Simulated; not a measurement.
# Cs2AgMoF6: symmetry broken, then relaxed

This session takes Cs2AgMoF6 and sets out to disturb the structure and relax it again.

Computed with an electronic-structure code (DFT PBE+U, scalar-relativistic, plane waves, PAW, unless a step's input says otherwise).

1 further run of the same task is left out (set aside as unsound or not needed).

### 1 The starting structure

Symmetry: Fm-3m, No. 225, cubic system. The conventional cell has a = 9.193 Å, b = 9.193 Å, c = 9.193 Å, α = 90.00°, β = 90.00°, γ = 90.00°. Around Cs (site symmetry -43m) lie 12 F at 3.26 Å. Ag (site symmetry m-3m) has 6 F at 2.50 Å as nearest neighbours. Mo (site symmetry m-3m) has 6 F at 2.09 Å as nearest neighbours. F (site symmetry 4mm) has 1 Mo at 2.09 Å and 1 Ag at 2.50 Å as nearest neighbours.

Coordinates:

```
Cs Ag Mo F
1.0
     0.00000    4.59639    4.59639
     4.59639    0.00000    4.59639
     4.59639    4.59639    0.00000
Cs Ag Mo F
2 1 1 6
Direct
  0.25000 0.25000 0.25000
  0.75000 0.75000 0.75000
  0.50000 0.50000 0.50000
  0.00000 0.00000 0.00000
  0.22772 0.22772 0.77228
  0.22772 0.77228 0.77228
  0.77228 0.77228 0.22772
  0.22772 0.77228 0.22772
  0.77228 0.22772 0.77228
  0.77228 0.22772 0.22772
```

It goes back to an entry of the Materials Project, which need not be the stable form.

It is the result of an earlier relaxation at this level (volume 19.42 Å³/atom; gap on the mesh: 2.96 eV, site moments up to 1.8 μB).

### 2 The reference cell

Reference values: F = -28742.0389 eV; pressure 0.02 GPa; largest force 0.004 eV/Å; gap on the mesh 2.96 eV. It was computed beforehand with the settings of the runs below.

### 3 Breaking the symmetry

All Mo atoms moved 0.3 Å in one direction. Displacements in the unstrained cell, with the mean shift removed:

| atom | ux (Å) | uy (Å) | uz (Å) |
| --- | --- | --- | --- |
| Cs1 | -0.006 | 0.027 | 0.012 |
| Cs2 | -0.006 | 0.027 | 0.012 |
| Ag3 | -0.006 | 0.027 | 0.012 |
| Mo4 | 0.052 | -0.243 | -0.105 |
| F5 | -0.006 | 0.027 | 0.012 |
| F6 | -0.006 | 0.027 | 0.012 |
| F7 | -0.006 | 0.027 | 0.012 |
| F8 | -0.006 | 0.027 | 0.012 |
| F9 | -0.006 | 0.027 | 0.012 |
| F10 | -0.006 | 0.027 | 0.012 |

### 4 Single point of the disturbed structure

Contents of input.yaml:

```yaml
crystal:
  lattice:
    - [0.0, 4.596394848, 4.596394848]
    - [4.596394848, 0.0, 4.596394848]
    - [4.596394848, 4.596394848, 0.0]
  atoms:
    - { symbol: Cs, position: [0.2548385004, 0.2476902975, 0.251043913] }
    - { symbol: Cs, position: [0.7548385004, 0.7476902975, 0.751043913] }
    - { symbol: Ag, position: [0.5048385004, 0.4976902975, 0.501043913] }
    - { symbol: Mo, position: [-0.0435465034, 0.0207873227, -0.0093952166], spin: 1.95 }
    - { symbol: F, position: [0.2325628394, 0.2254146365, 0.773319574] }
    - { symbol: F, position: [0.2325628394, 0.7699659585, 0.773319574] }
    - { symbol: F, position: [0.7771141614, 0.7699659585, 0.228768252] }
    - { symbol: F, position: [0.2325628394, 0.7699659585, 0.228768252] }
    - { symbol: F, position: [0.7771141614, 0.2254146365, 0.773319574] }
    - { symbol: F, position: [0.7771141614, 0.2254146365, 0.228768252] }
basis:
  ecutwfc: 420
kpoints:
  mp_grid: { grid: [4, 4, 4] }
hamiltonian:
  xc: pbe
  hubbard: { sites: [{ species: Mo, l: d, u_eff: 4.38 }] }
scf:
  occupations: { method: gaussian, width: 0.05 }
output:
  forces: true
  stress: true
  eigenvalues: true
  populations: true
  write_density: true
  write_potential: true
  elf: true
  volumetric_format: npy
magnetization:
  spin_polarized: true
```

Run with:

```
dft run input.yaml --threads 2 --pin off --max-ram 5120MiB --backend cpu --events-out ev --progress --plain --runs-dir out
```

Output (excerpt; [...] marks lines left out):

```text
Warning: RAYON_NUM_THREADS=2 ignored (pool sized by the plan → 2); use --threads N
Cs: projections on atomic orbitals take those of the free atom [Kr 4d10] 5s2 5p6 6s1, of charge +0.00 (hamiltonian.pseudopotentials.projection_atoms); the dataset's partial waves leave at most 8.5e-6 of an orbital's norm unspanned inside its sphere
Ag: projections on atomic orbitals take those of the free atom [Ar 3d10] 4s2 4p6 4d10 5s1, of charge +0.00 (hamiltonian.pseudopotentials.projection_atoms); the dataset's partial waves leave at most 1.2e-5 of an orbital's norm unspanned inside its sphere
Mo: projections on atomic orbitals take those of the free atom [Ar 3d10] 4s2 4p6 4d5 5s1, of charge +0.00 (hamiltonian.pseudopotentials.projection_atoms); the dataset's partial waves leave at most 6.0e-6 of an orbital's norm unspanned inside its sphere
F: projections on atomic orbitals take those of the free atom [He] 2s2 2p5, of charge +0.00 (hamiltonian.pseudopotentials.projection_atoms); the dataset's partial waves leave at most 1.6e-8 of an orbital's norm unspanned inside its sphere
[...]
Pseudopotentials: kind: paw
Pseudopotential: Cs, paw, valence charge 9, recommended cutoff 420 eV (normal), Cs.paw
Pseudopotential: Ag, paw, valence charge 19, recommended cutoff 420 eV (normal), Ag.paw
Pseudopotential: Mo, paw, valence charge 14, recommended cutoff 420 eV (normal), Mo.paw
[...]
SCF converged after 14 iterations
Magnetization: 3.0000 μB (48.0000 up, 45.0000 down)
Absolute magnetization: 3.1112 μB (∫|ρ↑−ρ↓|, with the PAW one-centre terms)
Spin contamination: 0.0088 ħ² per cell (⟨S²⟩ above its minimum at these occupations)
[...]
Free energy (F): -28740.918756 eV
[...]
E sigma→0 (E₀):  -28740.918756 eV
Fermi energy:    6.916050 eV
[...]
--- Forces (eV/Å), atoms counted from 1 ---
  atom   1  Cs     0.04941192    -0.14955220    -0.07205708
  atom   2  Cs     0.01403926    -0.14161132    -0.05425238
  atom   3  Ag     0.10626932    -0.50929836    -0.21353235
  atom   4  Mo    -1.00337996     7.67998909     2.15189507
  atom   5  F      0.08826635    -0.43826404    -0.52206895
  atom   6  F      0.36807917    -0.42307566    -0.17285617
  atom   7  F      0.04615301    -0.20541751    -1.02222634
  atom   8  F      0.08497648    -0.58405300    -0.17123883
[...]
--- Stress (GPa, compression-positive) ---
       -0.008378       0.554471       0.170820
        0.554474       5.825085      -1.152035
        0.170820      -1.152030       0.728234
  P = ⅓ Tr σ = 2.1816 GPa (21.816 kbar)
--- Band table (eV; the first three rows and the last of 72) ---
[...]
Occupation matrices written to <dir>
--- Löwdin populations: 10 sites ---
  site symbol       q [e]    m [muB]
     0     Cs      8.1231     0.0077
     1     Cs      8.1233     0.0074
     2     Ag     18.2582    -0.0008
     3     Mo     12.4643     2.7485
     4      F      7.6494     0.0127
     5      F      7.6360     0.0173
     6      F      7.5845     0.0402
     7      F      7.6790     0.0038
     8      F      7.5156     0.0804
     9      F      7.6040     0.0308
  spilling = 0.003897 (of n_electrons = 93.000000)
```

Wall time 2 min (2 threads of Intel Xeon at 2.50GHz (Skylake/Cascade Lake), shared host); peak memory 1 GiB.

Per atom:

| atom | moment in the atom's sphere (μB) | Löwdin electrons |
| --- | --- | --- |
| Cs1 | 0.00 | 8.12 |
| Cs2 | 0.00 | 8.12 |
| Ag3 | 0.00 | 18.26 |
| Mo4 | 1.38 | 12.46 |
| F5 | 0.01 | 7.65 |
| F6 | 0.02 | 7.64 |
| F7 | 0.04 | 7.58 |
| F8 | 0.00 | 7.68 |
| F9 | 0.07 | 7.52 |
| F10 | 0.03 | 7.60 |

The Löwdin counts miss 0.36 of the 93 electrons, which the atomic orbitals do not span, so they are no charges.

Density in a lattice plane of the grid's cell (edges 6.50 and 6.50 Å, at 0.225 of the third edge), which holds Cs and F.

Ten even steps from '0' (0.02 e/Å³) to '9' (11.80 e/Å³):
```
000000000000000000000000
000000000000000000000000
000134200000000013420000
000159830000000014983100
000027951000000002796200
000002431000000000143100
000000010000000000001000
000000000000000000000000
000000000000000000000000
000000000000000000000000
000000000000000000000000
000000000000000000000000
000000000000000001000000
000000000000000013421000
000000000000000014994100
000000000000000002696200
000000000000000000133100
000000000000000000000000
000000000000000000000000
000000000000000000000000
```
Columns run along the first of these edges and rows up along the second, over one cell in 24 and 20 even steps from the bottom left corner. Atoms in the plane (fractional): Cs at (0.25, 0.25), F at (0.23, 0.77), F at (0.78, 0.77), F at (0.78, 0.23).

ELF in the same plane.

Ten even steps from '0' (0.01) to '9' (0.89):
```
013554200010001343212431
025888741000003688742342
026888985200003799886211
016886788410002698668621
003787688620000378767861
001479889730000037888973
000146888630000002688874
000001456420000000135642
001100001100000000001100
035665210000000000000000
379999863100000000000000
589999999620002344321001
489986689961003688875200
179961038995003799888620
048983004998301698668851
015998424899500378767973
001699988999710037888874
000148999999620002467763
000002589997410000112221
000100014553100000111110
```
Columns run along the first of these edges and rows up along the second, over one cell in 24 and 20 even steps from the bottom left corner. Atoms in the plane (fractional): Cs at (0.25, 0.25), F at (0.23, 0.77), F at (0.78, 0.77), F at (0.78, 0.23).

Both are smooth fields of the valence electrons: close to the nuclei they are not physical.

Spin density (up less down) in a lattice plane of the grid's cell (edges 6.50 and 6.50 Å, at 0.225 of the third edge), which holds Cs and F.

Ten even steps from '0' (-0.04 e/Å³) to '9' (0.24 e/Å³):
```
321111111111111111247985
321111111111111111125896
321112111111111123201365
321101211111111126821123
221101201111111112596112
111111211111111111245211
111111111111111111112211
111111111111111111111111
111111111111111111111111
111111111111111111111111
111111111111111111111111
111111111111111111111111
111111111111111111111111
111111111111111112111111
111111111111111113333111
111111111111111111113211
111111111111111111100111
111111111111111111111111
111111111111111122333222
211111111111111112356643
```
Columns run along the first of these edges and rows up along the second, over one cell in 24 and 20 even steps from the bottom left corner. Atoms in the plane (fractional): Cs at (0.25, 0.25), F at (0.23, 0.77), F at (0.78, 0.77), F at (0.78, 0.23).

Maxima of ELF outside the ion cores: 0.83 beside F, off the lines to its neighbours, 0.6 Å from F; 0.83 in the shell around F, 0.6 Å from F.

### 5 Relaxing from there

input.yaml: that of step 4 with these lines changed.

```diff
@@ -30,7 +30,7 @@
   populations: true
-  write_density: true
-  write_potential: true
-  elf: true
-  volumetric_format: npy
 magnetization:
   spin_polarized: true
+relax:
+  adjacent_minimum: "off"
+  f_tol: 0.01
+  max_steps: 80
```

Run with:

```
dft run input.yaml --threads 2 --pin off --max-ram 5120MiB --backend cpu --events-out ev --progress --plain --runs-dir out
```

Output (excerpt; [...] marks lines left out):

```text
Warning: output.stress: scf.convergence.dr2_threshold = 1e-7 eV (the SCF's general default) is looser than the 1e-9 eV advised for a printed stress (1e-10 eV for each atom of the cell: 10). What an SCF threshold leaves in a stress goes as its square root, and in the free energy as the [...]
Warning: RAYON_NUM_THREADS=2 ignored (pool sized by the plan → 2); use --threads N
Cs: projections on atomic orbitals take those of the free atom [Kr 4d10] 5s2 5p6 6s1, of charge +0.00 (hamiltonian.pseudopotentials.projection_atoms); the dataset's partial waves leave at most 8.5e-6 of an orbital's norm unspanned inside its sphere
Ag: projections on atomic orbitals take those of the free atom [Ar 3d10] 4s2 4p6 4d10 5s1, of charge +0.00 (hamiltonian.pseudopotentials.projection_atoms); the dataset's partial waves leave at most 1.2e-5 of an orbital's norm unspanned inside its sphere
[...]
    - { symbol: Ag, position: [0.4999916630210514, 0.50000610150099, 0.49999493403579615] }
    - { symbol: Mo, position: [3.637167184366985e-7, -3.0194376836132263e-7, 2.858298549897481e-7] }
    - { symbol: F, position: [0.22765000181601328, 0.22784817386370862, 0.7721414089063997] }
    - { symbol: F, position: [0.2276875486345688, 0.7723101555826448, 0.7721907577083024] }
    - { symbol: F, position: [0.7723511389250454, 0.7721487650014304, 0.2278594615154711] }
    - { symbol: F, position: [0.22793094348740905, 0.77229827707465, 0.2275675817874988] }
    - { symbol: F, position: [0.7720648758497897, 0.22769779425573428, 0.7724405506003105] }
    - { symbol: F, position: [0.77231658759116, 0.22769071728277285, 0.22780953812344062] }
--- Löwdin populations: 10 sites ---
  site symbol       q [e]    m [muB]
     0     Cs      8.1250     0.0078
     1     Cs      8.1250     0.0078
     2     Ag     18.2492    -0.0052
     3     Mo     12.4427     2.7904
     4      F      7.6180     0.0251
     5      F      7.6180     0.0251
     6      F      7.6180     0.0251
     7      F      7.6180     0.0251
     8      F      7.6180     0.0251
     9      F      7.6180     0.0251
  spilling = 0.003768 (of n_electrons = 93.000000)
```

Wall time 7.9 min (2 threads of Intel Xeon at 2.50GHz (Skylake/Cascade Lake), shared host); peak memory 1.3 GiB.

The steps of the relaxation:

```csv
step,energy from step 1 (eV/cell),largest force component (eV/Å)
1,0.0000,7.6801
2,-0.9561,2.5912
3,-1.0958,0.4915
4,-1.1201,0.0113
5,-1.1201,0.0110
6,-1.1202,0.0003
```

Step 1 is the start.

Site by site:

| atom | moment in the atom's sphere (μB) | Löwdin electrons |
| --- | --- | --- |
| Cs1 | 0.00 | 8.12 |
| Cs2 | 0.00 | 8.12 |
| Ag3 | 0.00 | 18.25 |
| Mo4 | 1.78 | 12.44 |
| F5 | 0.02 | 7.62 |
| F6 | 0.02 | 7.62 |
| F7 | 0.02 | 7.62 |
| F8 | 0.02 | 7.62 |
| F9 | 0.02 | 7.62 |
| F10 | 0.02 | 7.62 |

The Löwdin counts miss 0.35 of the 93 electrons, which the atomic orbitals do not span, so they are no charges.

### 6 The same system, input altered

Contents of input.yaml:

```yaml
crystal:
  lattice:
    - [0.0, 4.596394848, 4.596394848]
    - [4.596394848, 0.0, 4.596394848]
    - [4.596394848, 4.596394848, 0.0]
  atoms:
    - { symbol: Cs, position: [0.2499966155, 0.2500030742, 0.2500027213] }
    - { symbol: Cs, position: [0.7500102616, 0.7499972434, 0.7499927606] }
    - { symbol: Ag, position: [0.499991663, 0.5000061015, 0.499994934] }
    - { symbol: Mo, position: [3.637e-07, -3.019e-07, 2.858e-07], spin: 1.95 }
    - { symbol: F, position: [0.2276500018, 0.2278481739, 0.7721414089] }
    - { symbol: F, position: [0.2276875486, 0.7723101556, 0.7721907577] }
    - { symbol: F, position: [0.7723511389, 0.772148765, 0.2278594615] }
    - { symbol: F, position: [0.2279309435, 0.7722982771, 0.2275675818] }
    - { symbol: F, position: [0.7720648758, 0.2276977943, 0.7724405506] }
    - { symbol: F, position: [0.7723165876, 0.2276907173, 0.2278095381] }
basis:
  ecutwfc: 420
kpoints:
  mp_grid: { grid: [4, 3, 5] }
hamiltonian:
  xc: pbe
  hubbard: { sites: [{ species: Mo, l: d, u_eff: 4.38 }] }
scf:
  occupations: { method: gaussian, width: 0.05 }
  max_iter: 75
output:
  forces: true
  eigenvalues: true
  stress: true
magnetization:
  spin_polarized: true
```

Run with:

```
dft run input.yaml --threads 2 --pin off --max-ram 5120MiB --backend cpu --events-out ev --progress --plain --runs-dir out
```

Output (excerpt; [...] marks lines left out):

```text
Warning: at least one further symmetry operation maps every atom of the structure, as the run holds it, onto an atom to within 2.30e-5 (fractional), and is not used: no operation is sought that the atoms, as the run holds them, miss by more than 2.00e-5, twice crystal.symmetry.tolerance [...]
Warning: RAYON_NUM_THREADS=2 ignored (pool sized by the plan → 2); use --threads N
Cs: projections on atomic orbitals take those of the free atom [Kr 4d10] 5s2 5p6 6s1, of charge +0.00 (hamiltonian.pseudopotentials.projection_atoms); the dataset's partial waves leave at most 8.5e-6 of an orbital's norm unspanned inside its sphere
Ag: projections on atomic orbitals take those of the free atom [Ar 3d10] 4s2 4p6 4d10 5s1, of charge +0.00 (hamiltonian.pseudopotentials.projection_atoms); the dataset's partial waves leave at most 1.2e-5 of an orbital's norm unspanned inside its sphere
[...]
SCF converged after 16 iterations
Magnetization: 3.0000 μB (48.0000 up, 45.0000 down)
Absolute magnetization: 3.1256 μB (∫|ρ↑−ρ↓|, with the PAW one-centre terms)
Spin contamination: 0.0091 ħ² per cell (⟨S²⟩ above its minimum at these occupations)
[...]
Free energy (F): -28742.038946 eV
[...]
E sigma→0 (E₀):  -28742.038946 eV
Fermi energy:    6.781284 eV
[...]
--- Forces (eV/Å), atoms counted from 1 ---
  atom   1  Cs    -0.00005488     0.00001055     0.00000895
  atom   2  Cs     0.00008187    -0.00004179    -0.00005569
  atom   3  Ag    -0.00001572     0.00015348     0.00003351
  atom   4  Mo     0.00005329    -0.00000426    -0.00009701
  atom   5  F      0.00002607     0.00010251    -0.00016752
  atom   6  F      0.00019346     0.00007509    -0.00002310
  atom   7  F     -0.00001291    -0.00009613     0.00023306
  atom   8  F      0.00015356    -0.00016027    -0.00028849
[...]
--- Stress (GPa, compression-positive) ---
        0.012961       0.000279       0.000615
        0.000279       0.012659      -0.000409
        0.000615      -0.000409       0.013144
  P = ⅓ Tr σ = 0.0129 GPa (0.129 kbar)
--- Band table (eV; the first three rows and the last of 62) ---
[...]
Occupation matrices written to <dir>
```

Wall time 1.8 min (2 threads of Intel Xeon at 2.50GHz (Skylake/Cascade Lake), shared host); peak memory 0.98 GiB.

### 7 Can this result be trusted?

The program finished normally, with warnings (near symmetry operation missed by atoms). Its log warns: «at least one further symmetry operation maps every atom of the structure, as the run holds it, onto an atom to within 2.30e-5 (fractional) ...»

The suspect setting: kpoints.mp_grid.grid is [4, 3, 5]. What could go wrong: uneven k-mesh. No harm here: the energy lies within 1 meV an atom of the sound run's.

To undo it: set kpoints.mp_grid.grid to [4, 4, 4].

| run | ending | energy change | pressure (GPa) | gap (eV) | abs. moment (μB) | force (eV/Å) | cycles | time |
| --- | --- | --- | --- | --- | --- | --- | --- | --- |
| step 5 | converged | 0 | 0.0 | 2.97 | 3.13 | 0.00 | - | 7.9 min |
| altered | converged | 0.0 meV/atom | 0.0 | 2.97 | 3.13 | 0.00 | 16 | 1.8 min |

Changing the k-point mesh hardly moves the energy: 0.0 meV/atom.

### 8 What came out

```
                                                quantity                                      value
                                 cost of the disturbance                             112.0 meV/atom
               end of the relaxation, from the reference                              -0.0 meV/atom
                                       final space group  Fm-3m (tolerance 0.05 Å; reference Fm-3m)
step 6, run with mp_grid.grid [4, 3, 5] (against step 5)                   converged, 16 SCF cycles
```

It comes back to the reference (within 1.5 meV/atom), so the structure resists this disturbance. Other magnetic orders or occupations could lie lower; they were not searched in full.
